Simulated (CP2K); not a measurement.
# HBr (hydrogen bromide) at PBE/DZVP-MOLOPT-SR-GTH (core potential)

Aim: the vertical singlet–triplet gap of HBr (hydrogen bromide) at PBE/DZVP-MOLOPT-SR-GTH (core potential), from 2 runs. 

Program for the calculation: CP2K 2026.2.

8 further runs of the same task are left out: 6 that didn't finish, 2 set aside as unsound or not needed.

**Experimental background.**

From NIST CCCBDB, for the gas: dipole moment 0.83 D.

How close the calculation comes is told below.

### Step 1. The system as given

HBr has 2 atoms, charge 0, and is taken as a singlet. SMILES: `Br`. Geometry: relaxed at PBE0-D4/def2-TZVP.

Bond lengths: Br1–H2 1.420 Å.

### Step 2. A single-point energy at PBE/DZVP-MOLOPT-SR-GTH (core potential)

Input file job.inp:

```
&GLOBAL
  PROJECT job
  RUN_TYPE ENERGY
  PRINT_LEVEL MEDIUM
&END GLOBAL
&FORCE_EVAL
  METHOD Quickstep
  &DFT
    BASIS_SET_FILE_NAME BASIS_MOLOPT
    POTENTIAL_FILE_NAME GTH_POTENTIALS
    CHARGE 0
    MULTIPLICITY 1
    &QS
      METHOD GPW
      EPS_DEFAULT 1.0E-10
    &END QS
    &MGRID
      CUTOFF 400
      REL_CUTOFF 50
      NGRIDS 4
    &END MGRID
    &POISSON
      PERIODIC NONE
      POISSON_SOLVER MULTIPOLE
    &END POISSON
    &SCF
      SCF_GUESS ATOMIC
      EPS_SCF 1.0E-06
      MAX_SCF 40
      &OT ON
        MINIMIZER DIIS
        PRECONDITIONER FULL_SINGLE_INVERSE
      &END OT
      &OUTER_SCF
        EPS_SCF 1.0E-06
        MAX_SCF 10
      &END OUTER_SCF
    &END SCF
    &XC
      &XC_FUNCTIONAL PBE
      &END XC_FUNCTIONAL
    &END XC
    &PRINT
      &MOMENTS
        PERIODIC F
        REFERENCE COM
        MAX_MOMENT 1
      &END MOMENTS
      &MO_CUBES
        NLUMO 5
        NHOMO -1
        WRITE_CUBE F
      &END MO_CUBES
      &HIRSHFELD OFF
      &END HIRSHFELD
    &END PRINT
  &END DFT
  &SUBSYS
    &CELL
      ABC [angstrom] 8.2 7.4 7.6
      PERIODIC NONE
    &END CELL
    &COORD
      Br    -0.603220     0.217960    -0.305050
      H      0.603220    -0.217960     0.305050
    &END COORD
    &TOPOLOGY
      &CENTER_COORDINATES
      &END CENTER_COORDINATES
    &END TOPOLOGY
    &KIND Br
      BASIS_SET DZVP-MOLOPT-SR-GTH-q7
      POTENTIAL GTH-PBE-q7
    &END KIND
    &KIND H
      BASIS_SET DZVP-MOLOPT-SR-GTH-q1
      POTENTIAL GTH-PBE-q1
    &END KIND
  &END SUBSYS
&END FORCE_EVAL
```

On the command line:

```sh
OMP_NUM_THREADS=1 cp2k.psmp -i job.inp -o job.out
```

Output:

```text
CP2K| version string:                                       CP2K version 2026.2
[...]
 GLOBAL| Method name                                                        CP2K
[...]
 GLOBAL| Run type                                                         ENERGY
[...]
 DFT| Spin restricted Kohn-Sham (RKS) calculation                            RKS
 DFT| Multiplicity                                                             1
[...]
 DFT| Charge                                                                   0
[...]
 FUNCTIONAL| PBE:
 QS| Method:                                                                 GPW
[...]
 QS| Density cutoff [a.u.]:                                                200.0
[...]
 QS| Relative density cutoff [a.u.]:                                        25.0
[...]
                             - Atoms:                                          2
[...]
                             - Spherical basis functions:                     18
[...]
 Number of electrons:                                                          8
[...]
     1 OT DIIS     0.80E-01    0.4     0.09659213       -13.9671690347 -1.40E+01
[...]
    12 OT DIIS     0.80E-01    0.4     0.00000028       -14.0066507990 -8.10E-12
  *** SCF run converged in    12 steps ***
[...]
  Overlap energy of the core charge distribution:               0.00000161888858
  Self energy of the core charge distribution:                -29.05576355270945
  Core Hamiltonian energy:                                      6.64256362327679
  Hartree energy:                                              11.33475497054791
  Exchange-correlation energy:                                 -2.92820745902024
  Total energy:                                               -14.00665079901642
[...]
                     Mulliken Population Analysis
 #  Atom  Element  Kind  Atomic population                           Net charge
       1     Br       1          7.107310                             -0.107310
       2     H        2          0.892690                              0.107310
 # Total charge                              8.000000                  0.000000
[...]
  Dipole moment [Debye]
    X=  0.6074239E+00 Y= -0.2204209E+00 Z=  0.3080756E+00  Total=      0.7158630
[...]
 HOMO - LUMO gap [eV] :    7.680295
 ENERGY| Total FORCE_EVAL ( QS ) energy [hartree]            -14.006650799016423
[...]
```

Wall time 6 s (1 thread of Arm Neoverse V2, shared host); peak memory 0.43 GiB.

### Step 3. The triplet

Input file gas.inp:

```
&GLOBAL
  PROJECT gas
  RUN_TYPE ENERGY
  PRINT_LEVEL MEDIUM
&END GLOBAL

&FORCE_EVAL
  METHOD Quickstep
  &DFT
    BASIS_SET_FILE_NAME BASIS_MOLOPT
    POTENTIAL_FILE_NAME GTH_POTENTIALS
    MULTIPLICITY 3
    UKS T
    &QS
      METHOD GPW
      EPS_DEFAULT 1.0E-10
    &END QS
    # plane-wave cutoff in Ry
    &MGRID
      CUTOFF 400
      REL_CUTOFF 50
      NGRIDS 4
    &END MGRID
    &POISSON
      PERIODIC NONE
      POISSON_SOLVER MULTIPOLE
    &END POISSON
    # SCF settings
    &SCF
      SCF_GUESS ATOMIC
      EPS_SCF 1.0E-06
      MAX_SCF 50
      &OT
        MINIMIZER DIIS
        PRECONDITIONER FULL_ALL
      &END OT
      &OUTER_SCF
        EPS_SCF 1.0E-06
        MAX_SCF 10
      &END OUTER_SCF
    &END SCF
    # functional
    &XC
      &XC_FUNCTIONAL PBE
      &END XC_FUNCTIONAL
    &END XC
    # extra output
    &PRINT
      &MOMENTS
        PERIODIC F
        REFERENCE COM
        MAX_MOMENT 1
      &END MOMENTS
      &MO_CUBES
        NLUMO 3
        NHOMO -1
        WRITE_CUBE F
      &END MO_CUBES
      &HIRSHFELD OFF
      &END HIRSHFELD
    &END PRINT
  &END DFT
  # structure
  &SUBSYS
    &CELL
      ABC 8.2 7.4 7.6
      PERIODIC NONE
    &END CELL
    &COORD
      Br    -0.603220     0.217960    -0.305050
      H      0.603220    -0.217960     0.305050
    &END COORD
    &TOPOLOGY
      &CENTER_COORDINATES
      &END CENTER_COORDINATES
    &END TOPOLOGY
    &KIND Br
      BASIS_SET DZVP-MOLOPT-SR-GTH-q7
      POTENTIAL GTH-PBE-q7
    &END KIND
    &KIND H
      BASIS_SET DZVP-MOLOPT-SR-GTH-q1
      POTENTIAL GTH-PBE-q1
    &END KIND
  &END SUBSYS
&END FORCE_EVAL
```

On the command line:

```sh
OMP_NUM_THREADS=1 cp2k.psmp -i gas.inp -o gas.out
```

Output:

```text
CP2K| version string:                                       CP2K version 2026.2
[...]
 GLOBAL| Method name                                                        CP2K
[...]
 GLOBAL| Run type                                                         ENERGY
[...]
 DFT| Spin unrestricted (spin-polarized) Kohn-Sham calculation               UKS
 DFT| Multiplicity                                                             3
[...]
 DFT| Charge                                                                   0
[...]
 FUNCTIONAL| PBE:
 QS| Method:                                                                 GPW
[...]
 QS| Density cutoff [a.u.]:                                                200.0
[...]
 QS| Relative density cutoff [a.u.]:                                        25.0
[...]
                             - Atoms:                                          2
[...]
                             - Spherical basis functions:                     18
[...]
 Number of electrons:                                                          5
[...]
     1 OT DIIS     0.15E+00    0.7     0.08098331       -13.5554257582 -1.36E+01
[...]
    21 OT DIIS     0.15E+00    0.7     0.00000067       -13.7224699548 -3.80E-09
  *** SCF run converged in    21 steps ***
[...]
  Overlap energy of the core charge distribution:               0.00000161888858
  Self energy of the core charge distribution:                -29.05576355270945
  Core Hamiltonian energy:                                      7.11063973543564
  Hartree energy:                                              11.23185205221072
  Exchange-correlation energy:                                 -3.00919980859709
  Total energy:                                               -13.72246995477161
[...]
                     Mulliken Population Analysis
 #  Atom  Element  Kind  Atomic population (alpha,beta) Net charge  Spin moment
       1     Br       1         4.105553     2.745870     0.148578     1.359683
       2     H        2         0.894447     0.254130    -0.148577     0.640317
 # Total charge and spin        4.999999     3.000000     0.000001     2.000000
[...]
  Dipole moment [Debye]
    X= -0.6158060E+00 Y=  0.2225340E+00 Z= -0.3111651E+00  Total=      0.7249566
[...]
 HOMO - LUMO gap [eV] :    0.330512
 ENERGY| Total FORCE_EVAL ( QS ) energy [hartree]            -13.722469954771608
[...]
```

Run time: 52 s. Hardware: 1 thread of Arm Neoverse V2, shared host; peak memory 0.53 GiB.

### Step 4. Outcome

Level: PBE/DZVP-MOLOPT-SR-GTH (core potential).

| quantity | value |
| --- | --- |
| singlet: total energy | -14.00665 Eh |
| singlet: dipole moment | 0.72 D |
| singlet: HOMO energy | -7.30 eV |
| singlet: LUMO energy | 0.38 eV |
| singlet: HOMO–LUMO gap | 7.68 eV |
| triplet: total energy | -13.72247 Eh |
| triplet: dipole moment | 0.72 D |
| triplet: HOMO energy (highest over α and β) | 0.72 eV |
| triplet: ⟨S²⟩ | 2.003 |
| vertical energy of the triplet above the singlet | 7.733 eV |

At this shape the triplet lies 7.73 eV (746 kJ/mol) above the singlet. At PBE/DZVP-MOLOPT-SR-GTH: The measured dipole moment is 0.83 D (NIST CCCBDB); the computed value is 0.11 D (14 %) too low.
